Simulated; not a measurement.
# Cd5N3: one candidate of a structure search, part 2 of 3

Aim: relax a trial structure of Cd5N3 and see where it ends.

DFT PBE, scalar-relativistic, plane waves, PAW. Earlier steps stand in the parts before.

## (4) Coarse relaxation

input.yaml reads:

```yaml
crystal:
  lattice:
    - [-3.31570816, 3.31570816, 3.31570816]
    - [3.31570816, -3.31570816, 3.31570816]
    - [3.31570816, 3.31570816, -3.31570816]
  atoms:
    - { symbol: Cd, position: [0.0, 0.0, 0.0] }
    - { symbol: Cd, position: [0.0, 0.0, 0.5] }
    - { symbol: Cd, position: [0.0, 0.5, 0.0] }
    - { symbol: Cd, position: [0.5, 0.0, 0.0] }
    - { symbol: Cd, position: [0.5, 0.5, 0.5] }
    - { symbol: "N", position: [0.0, 0.5, 0.5], spin: 1.0 }
    - { symbol: "N", position: [0.5, 0.5, 0.0], spin: 1.0 }
    - { symbol: "N", position: [0.5, 0.0, 0.5], spin: 1.0 }
basis:
  ecutwfc: 420
kpoints:
  mp_grid: { grid: [4, 4, 4] }
hamiltonian:
  xc: pbe
scf:
  occupations: { method: gaussian, width: 0.1 }
  lower_state_search: "off"
output:
  forces: true
  stress: true
  eigenvalues: true
  populations: true
magnetization:
  spin_polarized: true
relax:
  adjacent_minimum: "off"
  f_tol: 0.04
  max_steps: 70
  cell: { stress_tol: 0.4 }
```

Command:

```sh
> dft run input.yaml --threads 1 --pin off --max-ram 2048MiB --backend cpu --events-out ev --progress --plain --runs-dir out
```

The program printed:

```text
Warning: RAYON_NUM_THREADS=1 ignored (pool sized by the plan → 1); use --threads N
Engine: dft, aarch64-unknown-linux-gnu
Pseudopotentials: kind: paw
Pseudopotential: Cd, paw, valence charge 20, recommended cutoff 420 eV (normal), Cd.paw
Pseudopotential: N, paw, valence charge 5, recommended cutoff 420 eV (normal), N.paw
Functional definition: PBE
  parameter kappa = 0.804
  parameter beta = 0.06672455060314922
  exchange = pbe_x(kappa = kappa, mu = beta*pi^2/3)
  correlation = pbe_c(beta = beta)
Crystal: 8 atoms, lattice volume = 145.811 Å³
Basis set: ecut = 420 eV, 2899 PW (Γ), exchange–correlation on 80×80×80 points (8 copies of the dense FFT grid, shifted against one another)
Bands: 71, of which v1, the nominal top of the filled ones, is band 58 counted from 1 (57 counted from 0)
Symmetry: 48 space group operations
Space group: Im-3m (ITA 229), of the structure as read, at distance tolerance 5.3e-5 Å
Magnetic group: BNS 229.140 (UNI 1642), of the structure as read, at distance tolerance 5.3e-5 Å
k-points: 8 of 64
Non-local potential: Cd, projectors of the file, l = 0: 3, l = 1: 2, l = 2: 2, l = 3: 1
Non-local potential: N, projectors of the file, l = 0: 2, l = 1: 2, l = 2: 1
PAW form: soft (Blöchl's): semilocal exchange-correlation on the pseudo side does not see the compensation charge
PAW one-centre angular grid: Cd, 590 points (default); XC on 64 Gauss nodes
PAW one-centre angular grid: N, 110 points (default); XC on 64 Gauss nodes
Initial density: superposition of atomic densities (chi_scale 0.1, normalization cell, long waves kept (reshape's long-wave potential 0.08 eV rms))
Starting moments: Σ|m| = 3 μB on 3 of 8 sites
Initial wavefunctions: pseudopotential atomic-orbital guess
Functional: x = pbe(κ = 0.804, μ = 0.2195149727645171), c = pbe(β = 0.06672455060314922)
SCF iter   1: F=—  HF=-42413.806174 eV  |F-HF|=—  |Δ(HF+E_count)|=         —  Δρ=2.75e-2 (↑2.75e-2 ↓2.25e-2)  dr2=3.78e0  dr2_m=6.04e-2  M=2.571 μB ∫|m|=2.925 μB  β_m=0.30  ethr=3.10e-3  ⟨swp⟩=6.3  Hψ=3868  notcnv=0  defer=8
preconditioner: auto → Kerker (q_TF=auto, 2.622 Å⁻¹)  [metal: Δε(μ)=0.057 eV  Ē_g=11.775 eV  σ=0.100 eV  W_gap=0.30  n_scr=42 (ndim 8)  ℏωp=26.6 eV  f_vac=0.000  D(μ)=3.05/eV (n_scr^D=18)]
spin=Collinear: Kerker preconditioning applied to the charge; magnetization (m = ρ↑ − ρ↓) channel mixes plain (no charge-response kernel on spin).
SCF iter   2: F=—  HF=-42413.370463 eV  |F-HF|=—  |Δ(HF+E_count)|=   4.36e-1  Δρ=1.43e-2 (↑1.43e-2 ↓9.95e-3)  dr2=5.64e-1  dr2_m=4.12e-2  M=2.366 μB ∫|m|=2.764 μB  β_m=0.30  ethr=3.10e-3  ⟨swp⟩=2.0  Hψ=1413  notcnv=0  defer=74
SCF iter   3: F=—  HF=-42413.372622 eV  |F-HF|=—  |Δ(HF+E_count)|=   2.16e-3  Δρ=8.15e-3 (↑8.15e-3 ↓6.74e-3)  dr2=1.82e-1  dr2_m=2.81e-2  M=2.248 μB ∫|m|=2.687 μB  β_m=0.30  ethr=4.90e-4  ⟨swp⟩=2.0  Hψ=1240  notcnv=0  defer=87
SCF iter   4: F=—  HF=-42413.387859 eV  |F-HF|=—  |Δ(HF+E_count)|=   1.52e-2  Δρ=4.42e-3 (↑3.63e-3 ↓4.42e-3)  dr2=2.11e-2  dr2_m=1.83e-2  M=2.191 μB ∫|m|=2.631 μB  β_m=0.30  ethr=1.58e-4  ⟨swp⟩=2.0  Hψ=1424  notcnv=0  defer=89
SCF iter   5: F=—  HF=-42413.393562 eV  |F-HF|=—  |Δ(HF+E_count)|=   5.70e-3  Δρ=3.77e-3 (↑3.20e-3 ↓3.77e-3)  dr2=6.46e-3  dr2_m=1.34e-2  M=2.151 μB ∫|m|=2.592 μB  β_m=0.30  ethr=1.84e-5  ⟨swp⟩=2.3  Hψ=1446  notcnv=0  defer=89
SCF iter   6: F=—  HF=-42413.401453 eV  |F-HF|=—  |Δ(HF+E_count)|=   7.89e-3  Δρ=2.91e-3 (↑2.77e-3 ↓2.91e-3)  dr2=1.01e-3  dr2_m=1.02e-2  M=2.112 μB ∫|m|=2.553 μB  β_m=0.30  ethr=5.61e-6  ⟨swp⟩=2.2  Hψ=1656  notcnv=0  defer=89
SCF iter   7: F=—  HF=-42413.406725 eV  |F-HF|=—  |Δ(HF+E_count)|=   5.27e-3  Δρ=2.56e-3 (↑2.35e-3 ↓2.56e-3)  dr2=1.91e-4  dr2_m=8.01e-3  M=2.072 μB ∫|m|=2.513 μB  β_m=0.30  ethr=8.78e-7  ⟨swp⟩=2.0  Hψ=1836  notcnv=0  defer=89
SCF iter   8: F=—  HF=-42413.410299 eV  |F-HF|=—  |Δ(HF+E_count)|=   3.57e-3  Δρ=2.23e-3 (↑2.15e-3 ↓2.23e-3)  dr2=4.03e-5  dr2_m=6.40e-3  M=2.038 μB ∫|m|=2.477 μB  β_m=0.30  ethr=1.66e-7  ⟨swp⟩=2.1  Hψ=1647  notcnv=0  defer=89
SCF iter   9: F=—  HF=-42413.413035 eV  |F-HF|=—  |Δ(HF+E_count)|=   2.74e-3  Δρ=2.01e-3 (↑1.95e-3 ↓2.01e-3)  dr2=2.66e-5  dr2_m=5.23e-3  M=2.005 μB ∫|m|=2.443 μB  β_m=0.30  ethr=3.50e-8  ⟨swp⟩=2.3  Hψ=1659  notcnv=0  defer=89
SCF iter  10: F=—  HF=-42413.415120 eV  |F-HF|=—  |Δ(HF+E_count)|=   2.09e-3  Δρ=1.83e-3 (↑1.78e-3 ↓1.83e-3)  dr2=2.18e-5  dr2_m=4.34e-3  M=1.973 μB ∫|m|=2.409 μB  β_m=0.30  ethr=2.31e-8  ⟨swp⟩=2.4  Hψ=1663  notcnv=0  defer=89
SCF iter  11: F=—  HF=-42413.416760 eV  |F-HF|=—  |Δ(HF+E_count)|=   1.64e-3  Δρ=1.72e-3 (↑1.63e-3 ↓1.72e-3)  dr2=4.98e-5  dr2_m=3.73e-3  M=1.941 μB ∫|m|=2.376 μB  β_m=0.30  ethr=1.90e-8  ⟨swp⟩=2.4  Hψ=1660  notcnv=0  defer=89
Mixer restart at iter 11: flushing history
spin-set hold released at iteration 11 (site moments contracting): the magnetisation degrees of freedom join the quasi-Newton model from the next iteration; the mixer history was flushed
SCF iter  12: F=—  HF=-42413.418104 eV  |F-HF|=—  |Δ(HF+E_count)|=   1.34e-3  Δρ=1.63e-3 (↑1.52e-3 ↓1.63e-3)  dr2=8.82e-5  dr2_m=3.30e-3  M=1.909 μB ∫|m|=2.343 μB  β_m=0.25  ethr=1.90e-8  ⟨swp⟩=2.2  Hψ=1735  notcnv=0  defer=89
SCF iter  13: F=—  HF=-42413.421728 eV  |F-HF|=—  |Δ(HF+E_count)|=   3.62e-3  Δρ=1.41e-3 (↑1.35e-3 ↓1.41e-3)  dr2=2.16e-4  dr2_m=2.52e-3  M=1.793 μB ∫|m|=2.227 μB  β_m=0.45  ethr=1.90e-8  ⟨swp⟩=3.1  Hψ=2211  notcnv=0  defer=89
SCF iter  14: F=—  HF=-42413.426284 eV  |F-HF|=—  |Δ(HF+E_count)|=   4.56e-3  Δρ=1.42e-3 (↑1.31e-3 ↓1.42e-3)  dr2=5.08e-4  dr2_m=2.45e-3  M=1.599 μB ∫|m|=2.045 μB  β_m=0.91  ethr=1.90e-8  ⟨swp⟩=3.2  Hψ=2380  notcnv=0  defer=89
SCF iter  15: F=—  HF=-42413.424640 eV  |F-HF|=—  |Δ(HF+E_count)|=   1.64e-3  Δρ=1.42e-3 (↑1.20e-3 ↓1.42e-3)  dr2=7.51e-4  dr2_m=2.24e-3  M=1.675 μB ∫|m|=2.107 μB  β_m=0.12  ethr=1.90e-8  ⟨swp⟩=3.0  Hψ=1811  notcnv=0  defer=89
SCF iter  16: F=—  HF=-42413.422888 eV  |F-HF|=—  |Δ(HF+E_count)|=   1.75e-3  Δρ=1.35e-3 (↑1.35e-3 ↓1.20e-3)  dr2=2.97e-4  dr2_m=2.14e-3  M=1.757 μB ∫|m|=2.183 μB  β_m=0.35  ethr=1.90e-8  ⟨swp⟩=2.9  Hψ=1853  notcnv=0  defer=89
SCF iter  17: F=—  HF=-42413.418148 eV  |F-HF|=—  |Δ(HF+E_count)|=   4.74e-3  Δρ=1.25e-3 (↑1.25e-3 ↓1.20e-3)  dr2=2.08e-4  dr2_m=1.99e-3  M=1.985 μB ∫|m|=2.386 μB  β_m=0.93  ethr=1.90e-8  ⟨swp⟩=3.2  Hψ=2453  notcnv=0  defer=89
SCF iter  18: F=—  HF=-42413.402165 eV  |F-HF|=—  |Δ(HF+E_count)|=   1.60e-2  Δρ=3.21e-3 (↑3.06e-3 ↓3.21e-3)  dr2=1.68e-3  dr2_m=1.28e-2  M=2.256 μB ∫|m|=2.698 μB  β_m=0.71  ethr=1.90e-8  ⟨swp⟩=3.9  Hψ=2735  notcnv=0  defer=90  recentre
SCF iter  19: F=—  HF=-42413.416406 eV  |F-HF|=—  |Δ(HF+E_count)|=   1.42e-2  Δρ=1.35e-3 (↑1.30e-3 ↓1.35e-3)  dr2=3.04e-4  dr2_m=2.25e-3  M=2.056 μB ∫|m|=2.454 μB  β_m=0.17  ethr=1.90e-8  ⟨swp⟩=3.8  Hψ=2670  notcnv=0  defer=90
SCF iter  20: F=—  HF=-42413.419443 eV  |F-HF|=—  |Δ(HF+E_count)|=   3.04e-3  Δρ=1.21e-3 (↑1.19e-3 ↓1.21e-3)  dr2=2.89e-4  dr2_m=1.84e-3  M=1.929 μB ∫|m|=2.329 μB  β_m=0.47  ethr=1.90e-8  ⟨swp⟩=3.0  Hψ=2428  notcnv=0  defer=90
SCF iter  21: F=—  HF=-42413.429089 eV  |F-HF|=—  |Δ(HF+E_count)|=   9.65e-3  Δρ=1.36e-3 (↑1.31e-3 ↓1.36e-3)  dr2=3.50e-4  dr2_m=2.28e-3  M=1.482 μB ∫|m|=1.926 μB  β_m=0.61  ethr=1.90e-8  ⟨swp⟩=4.1  Hψ=2647  notcnv=0  defer=90
SCF iter  22: F=—  HF=-42413.433248 eV  |F-HF|=—  |Δ(HF+E_count)|=   4.16e-3  Δρ=1.31e-3 (↑1.25e-3 ↓1.31e-3)  dr2=2.89e-4  dr2_m=2.12e-3  M=1.319 μB ∫|m|=1.779 μB  β_m=0.80  ethr=1.90e-8  ⟨swp⟩=3.0  Hψ=2511  notcnv=0  defer=89
SCF iter  23: F=—  HF=-42413.436002 eV  |F-HF|=—  |Δ(HF+E_count)|=   2.75e-3  Δρ=1.12e-3 (↑1.07e-3 ↓1.12e-3)  dr2=1.75e-4  dr2_m=1.56e-3  M=1.221 μB ∫|m|=1.681 μB  β_m=0.13  ethr=1.90e-8  ⟨swp⟩=3.1  Hψ=2212  notcnv=0  defer=89
SCF iter  24: F=—  HF=-42413.437659 eV  |F-HF|=—  |Δ(HF+E_count)|=   1.66e-3  Δρ=8.17e-4 (↑8.01e-4 ↓8.17e-4)  dr2=6.99e-5  dr2_m=8.52e-4  M=1.161 μB ∫|m|=1.615 μB  β_m=0.47  ethr=1.90e-8  ⟨swp⟩=3.0  Hψ=1858  notcnv=0  defer=89
SCF iter  25: F=—  HF=-42413.438481 eV  |F-HF|=—  |Δ(HF+E_count)|=   8.22e-4  Δρ=8.04e-4 (↑7.72e-4 ↓8.04e-4)  dr2=2.17e-4  dr2_m=7.88e-4  M=1.043 μB ∫|m|=1.441 μB  β_m=0.22  ethr=1.90e-8  ⟨swp⟩=3.8  Hψ=2500  notcnv=0  defer=89
SCF iter  26: F=—  HF=-42413.438798 eV  |F-HF|=—  |Δ(HF+E_count)|=   3.17e-4  Δρ=4.81e-4 (↑4.28e-4 ↓4.81e-4)  dr2=1.43e-5  dr2_m=2.74e-4  M=1.118 μB ∫|m|=1.554 μB  β_m=0.34  ethr=1.90e-8  ⟨swp⟩=3.1  Hψ=2494  notcnv=0  defer=89
SCF iter  27: F=—  HF=-42413.437587 eV  |F-HF|=—  |Δ(HF+E_count)|=   1.21e-3  Δρ=8.93e-4 (↑8.37e-4 ↓8.93e-4)  dr2=9.23e-5  dr2_m=9.84e-4  M=1.168 μB ∫|m|=1.617 μB  β_m=0.44  ethr=1.24e-8  ⟨swp⟩=3.0  Hψ=2078  notcnv=0  defer=93  recentre
SCF iter  28: F=—  HF=-42413.436724 eV  |F-HF|=—  |Δ(HF+E_count)|=   8.64e-4  Δρ=1.06e-3 (↑1.00e-3 ↓1.06e-3)  dr2=1.53e-4  dr2_m=1.39e-3  M=1.198 μB ∫|m|=1.650 μB  β_m=0.43  ethr=1.24e-8  ⟨swp⟩=3.0  Hψ=1719  notcnv=0  defer=93
SCF iter  29: F=—  HF=-42413.435471 eV  |F-HF|=—  |Δ(HF+E_count)|=   1.25e-3  Δρ=1.23e-3 (↑1.16e-3 ↓1.23e-3)  dr2=2.52e-4  dr2_m=1.85e-3  M=1.241 μB ∫|m|=1.695 μB  β_m=0.19  ethr=1.24e-8  ⟨swp⟩=3.1  Hψ=1773  notcnv=0  defer=93
SCF iter  30: F=—  HF=-42413.437546 eV  |F-HF|=—  |Δ(HF+E_count)|=   2.08e-3  Δρ=9.30e-4 (↑8.66e-4 ↓9.30e-4)  dr2=1.42e-4  dr2_m=1.06e-3  M=1.169 μB ∫|m|=1.615 μB  β_m=0.54  ethr=1.24e-8  ⟨swp⟩=3.0  Hψ=2200  notcnv=0  defer=93
SCF iter  31: F=—  HF=-42413.439165 eV  |F-HF|=—  |Δ(HF+E_count)|=   1.62e-3  Δρ=2.69e-4 (↑2.36e-4 ↓2.69e-4)  dr2=1.41e-5  dr2_m=8.42e-5  M=1.099 μB ∫|m|=1.523 μB  β_m=0.84  ethr=1.24e-8  ⟨swp⟩=3.1  Hψ=2439  notcnv=0  defer=93
SCF iter  32: F=—  HF=-42413.439280 eV  |F-HF|=—  |Δ(HF+E_count)|=   1.14e-4  Δρ=3.76e-5 (↑3.76e-5 ↓2.70e-5)  dr2=3.02e-7  dr2_m=1.35e-6  M=1.084 μB ∫|m|=1.501 μB  β_m=0.82  ethr=1.22e-8  ⟨swp⟩=2.6  Hψ=1732  notcnv=0  defer=93
SCF iter  33: F=—  HF=-42413.439282 eV  |F-HF|=—  |Δ(HF+E_count)|=   1.97e-6  Δρ=1.43e-5 (↑1.43e-5 ↓5.42e-6)  dr2=2.73e-7  dr2_m=1.10e-7  M=1.081 μB ∫|m|=1.497 μB  β_m=0.78  ethr=2.62e-10  ⟨swp⟩=3.1  Hψ=1752  notcnv=0  defer=93
SCF iter  34: F=—  HF=-42413.439282 eV  |F-HF|=—  |Δ(HF+E_count)|=   4.65e-8  Δρ=1.05e-5 (↑1.01e-5 ↓1.05e-5)  dr2=3.38e-8  dr2_m=1.37e-7  M=1.082 μB ∫|m|=1.499 μB  β_m=0.89  ethr=8.70e-11  ⟨swp⟩=7.8  Hψ=5152  notcnv=0
iter 35 did not close the SCF: its close was put off until two iterations running show no level that it waits for move by more than its bar (scf_convergence_deferred on its scf_iter line)
SCF iter  35: F=-42413.439282 eV  HF=-42413.439282 eV  |F-HF|=6.40e-10  |Δ(HF+E_count)|=   1.88e-7  Δρ=8.89e-7 (↑8.89e-7 ↓8.25e-7)  dr2=3.40e-9  dr2_m=2.19e-10  M=1.082 μB ∫|m|=1.498 μB  β_m=0.88  ethr=2.94e-11  ⟨swp⟩=4.0  Hψ=2833  notcnv=0
iter 36 did not close the SCF: its close was put off for a magnetic moment that had not settled (scf_convergence_deferred on its scf_iter line)
SCF iter  36: F=-42413.439282 eV  HF=-42413.439282 eV  |F-HF|=1.42e-9  |Δ(HF+E_count)|=   3.19e-9  Δρ=1.58e-6 (↑1.42e-6 ↓1.58e-6)  dr2=8.16e-10  dr2_m=2.93e-9  M=1.081 μB ∫|m|=1.498 μB  β_m=0.94  ethr=2.95e-12  ⟨swp⟩=1.0  Hψ=2850  notcnv=0
SCF iter  37: F=-42413.439282 eV  HF=-42413.439282 eV  |F-HF|=2.91e-11  |Δ(HF+E_count)|=   3.63e-9  Δρ=2.49e-7 (↑2.39e-7 ↓2.49e-7)  dr2=8.14e-11  dr2_m=6.81e-11  M=1.081 μB ∫|m|=1.498 μB  ethr=1.00e-12  ⟨swp⟩=1.0  Hψ=2854  notcnv=0
SCF 1 converged in 37 iterations: F = -42413.439282 eV  dr2 = 8.14e-11
relax step   1: F+E_penalty+E_count = -42413.43928170 eV  Δ(F+E_penalty+E_count) = +0.000e0 eV  max|allowed force component| = 5.016e-29 eV/Å  Δτ_max = 0.0000 Å  P = -9.620 GPa  Ω = 145.811 Å³  (37 SCF iters, dr2 threshold 1.00e-7 eV, accepted)
[... 22 lines left out ...]
relax step   2: F+E_penalty+E_count = -42414.21224939 eV  Δ(F+E_penalty+E_count) = -7.730e-1 eV  max|allowed force component| = 3.831e-29 eV/Å  Δτ_max = 0.0000 Å  P = -0.729 GPa  Ω = 125.508 Å³  energy of the carried Pulay correction = +3.078e-2 eV  (11 SCF iters, dr2 threshold 8.00e-7 eV, accepted)
[... 16 lines left out ...]
relax step   3: F+E_penalty+E_count = -42414.21662469 eV  Δ(F+E_penalty+E_count) = -4.375e-3 eV  max|allowed force component| = 3.713e-28 eV/Å  Δτ_max = 0.0000 Å  P = +0.278 GPa  Ω = 124.094 Å³  energy of the carried Pulay correction = +3.310e-2 eV  (9 SCF iters, dr2 threshold 8.00e-7 eV, accepted)
[... 14 lines left out ...]
relax step   4: F+E_penalty+E_count = -42414.19682929 eV  Δ(F+E_penalty+E_count) = +1.980e-2 eV  max|allowed force component| = 3.072e-28 eV/Å  Δτ_max = 0.0000 Å  P = +0.093 GPa  Ω = 124.094 Å³  stress off target by 9.31e-2 GPa  SCF on the basis re-selected at this cell (its energy is not comparable with the rows above)  (8 SCF iters)
basis re-selected at this cell: Δ(F+E_penalty+E_count) = +1.980e-2 eV, ΔP = -0.185 GPa vs the last step (what re-selecting the basis moved, of the pressure what is left beyond the Pulay correction that the steps carried, after the strain that the cell walked since its last selection, with what the two solves' SCF thresholds leave and, on support functions, any second-order correction that the steps lacked; it is no measure of the basis error at this ecutwfc). This SCF's stress stands 9.31e-2 GPa from its target on what of the cell is left free (relax.cell.stress_tol is 4.00e-1 GPa) and its largest allowed force component is 3.07e-28 eV/Å (relax.f_tol is 4.00e-2 eV/Å): within both
SCF converged after 8 iterations
Magnetization: 0.3704 μB (57.6852 up, 57.3148 down)
Absolute magnetization: 0.5185 μB (∫|ρ↑−ρ↓|, with the PAW one-centre terms)
Spin contamination: 0.0042 ħ² per cell (⟨S²⟩ above its minimum at these occupations)
Per-site moments (μB) at R_I (Å): [(-0.005998283366716865, 1.1224964335679857), (-0.005201566516860788, 1.1224964335679857), (-0.005201566516860476, 1.1224964335679857), (-0.005201566516860486, 1.1224964335679857), (-0.00520156651686023, 1.1224964335679857), (0.14195993338471866, 1.1224964335679857), (0.1419599333847186, 1.1224964335679857), (0.1419599333847185, 1.1224964335679857)]
Free energy (F): -42414.196829 eV
Harris-Foulkes:  -42414.196829 eV  (|F-HF|=1.14e-9)
Internal energy: -42414.182638 eV  (E = F + TS)
E sigma→0 (E₀):  -42414.189734 eV
Entropy (-TS):   -0.014191 eV (-1.774 meV/atom)
Fermi energy:    13.800810 eV
--- Per-component energies (eV) ---
  E_band       = -1927.771111
  E_kinetic    = 2890.214243
  E_local      = -15400.400275  (includes V_loc(G=0)·N_el)
  E_nonlocal   = 306.496750
  E_hartree    = 7178.433415
  E_xc         = -1058.909445
  E_vxc        = -1330.669253  (∫ρ·V_xc dr)
  E_paw        = -20792.088564  (= ΣΔE_a)
  E_vpaw       = -2750.275168  (= ΣTr[D̂ρ^β])
  E_aug_tail   = 0.000297  (compensation charges beyond the density's cutoff)
  E_ewald      = -15537.929058
  E_smearing   = -0.014191  (= −TS)
  E_closure    = -0.000000  (closes the sum)
  Σ components = -42414.196829   (vs F -42414.196829, Δ=0.00e0)
--- Forces (eV/Å), atoms counted from 1 ---
  atom   1  Cd     0.00000000    -0.00000000     0.00000000
  atom   2  Cd    -0.00000000    -0.00000000     0.00000000
  atom   3  Cd    -0.00000000     0.00000000    -0.00000000
  atom   4  Cd    -0.00000000     0.00000000     0.00000000
  atom   5  Cd    -0.00000000    -0.00000000    -0.00000000
  atom   6  N     -0.00000000     0.00000000    -0.00000000
  atom   7  N     -0.00000000    -0.00000000    -0.00000000
  atom   8  N     -0.00000000     0.00000000     0.00000000
  max |Σ_I F_I| component: 1.11e-27 eV/Å
--- Stress (GPa, compression-positive) ---
        0.093118      -0.000000      -0.000000
        0.000000       0.093118      -0.000000
       -0.000000      -0.000000       0.093118
  P = ⅓ Tr σ = 0.0931 GPa (0.931 kbar)
--- Band table (eV; the first three rows and the last of 16) ---
  k-point 0 ↑: bands = ["-89.8927", "-88.8584", "-88.8568", "-88.8568", "-88.8568", "-50.9509", "-50.9509", "-50.9509", "-50.0459", "-50.0459", "-50.0459", "-50.0364", "-49.8705", "-49.8705", "-49.8705", "-49.8594", "-49.8594", "-49.8594", "-49.8519", "-49.8519", "0.0401", "0.9891", "0.9891", "3.2337", "3.2337", "3.2337", "3.8358", "3.8358", "3.8645", "4.9934", "4.9934", "4.9934", "5.0499", "5.0499", "5.3753", "5.3753", "5.3753", "5.5879", "5.5879", "5.5879", "5.8420", "5.8420", "5.8619", "5.8619", "5.8619", "5.9730", "5.9730", "5.9730", "9.2054", "10.2678", "10.2678", "10.2678", "10.3756", "10.3756", "10.3756", "13.3445", "13.3445", "13.3445", "14.6319", "14.6319", "14.6319", "16.2780", "16.2780", "16.2780", "17.7353", "20.7418", "20.7418", "20.7418", "24.7380", "24.7380", "24.9038"]
[... 3 lines left out ...]
--- Relaxed structure (3 steps of the walk, 3 accepted, 1 SCFs on fresh bases) ---
  F+E_penalty+E_count = -42414.19682929 eV   max|allowed force component| = 3.072e-28 eV/Å   (the final SCF, on the basis selected at the relaxed cell)
  cell:  # Å, volume = 124.0941 Å³
    - [-3.1421751179872563, 3.1421751179872563, 3.1421751179872563]
    - [3.1421751179872563, -3.1421751179872563, 3.1421751179872563]
    - [3.1421751179872563, 3.1421751179872563, -3.1421751179872563]
  atoms:
    - { symbol: Cd, position: [-6.145062964322224e-37, 1.0295343950815337e-35, 8.187114656910852e-36] }
    - { symbol: Cd, position: [0.0, 0.0, 0.5000000000000001] }
    - { symbol: Cd, position: [0.0, 0.5000000000000001, 0.0] }
    - { symbol: Cd, position: [0.5000000000000001, 0.0, 0.0] }
    - { symbol: Cd, position: [0.5000000000000001, 0.5000000000000001, 0.5000000000000001] }
    - { symbol: N, position: [2.9171217632606505e-34, 0.5000000000000001, 0.5000000000000001] }
    - { symbol: N, position: [0.5000000000000001, 0.5000000000000001, 3.436101095200191e-35] }
    - { symbol: N, position: [0.5000000000000001, -3.020087697053749e-35, 0.5000000000000001] }
--- Löwdin populations: 8 sites ---
  site symbol       q [e]    m [muB]
     0     Cd     19.4121    -0.0041
     1     Cd     18.9198    -0.0106
     2     Cd     18.9198    -0.0106
     3     Cd     18.9198    -0.0106
     4     Cd     18.9198    -0.0106
     5      N      6.1754     0.1517
     6      N      6.1754     0.1517
     7      N      6.1754     0.1517
  spilling = 0.012019 (of n_electrons = 115.000000)
```

It took 79 s on 1 thread of Arm Neoverse V2, shared host; peak memory 0.49 GiB.

Relaxation path:

| step | energy from step 1 (eV/cell) | largest force component (eV/Å) | pressure (GPa) | volume (Å³) |
| --- | --- | --- | --- | --- |
| 1 | 0.0000 | 0.0000 | -9.62 | 145.81 |
| 2 | -0.7730 | 0.0000 | -0.73 | 125.51 |
| 3 | -0.7773 | 0.0000 | 0.28 | 124.09 |
| 4 | -0.7575 | 0.0000 | 0.09 | 124.09 |

Step 1 is the start. Step 4 repeats the geometry before it on a plane-wave basis chosen anew for that cell, so its energy need not be comparable with the rows above.

Lengths and angles in the start's conventional setting:

|  | before | after | change |
| --- | --- | --- | --- |
| a (Å) | 6.631 | 6.284 | -5.2 % |
| b (Å) | 6.631 | 6.284 | -5.2 % |
| c (Å) | 6.631 | 6.284 | -5.2 % |
| volume (Å³/atom) | 18.23 | 15.51 | -14.9 % |
| shortest distance (Å) | 2.871 | 2.721 | -5.2 % |
| space group (0.01 Å) | Im-3m | Im-3m | same |

The run keeps the 48 symmetry operations of the start, so it could not have lowered the symmetry.

Per atom:

```tsv
atom	moment in the atom's sphere (μB)	Löwdin electrons
Cd1	-0.01	19.41
Cd2	-0.01	18.92
Cd3	-0.01	18.92
Cd4	-0.01	18.92
Cd5	-0.01	18.92
N6	0.14	6.18
N7	0.14	6.18
N8	0.14	6.18
```

The Löwdin counts miss 1.38 of the 115 electrons, which the atomic orbitals do not span, so they are no charges.

[end of part 2 of 3]
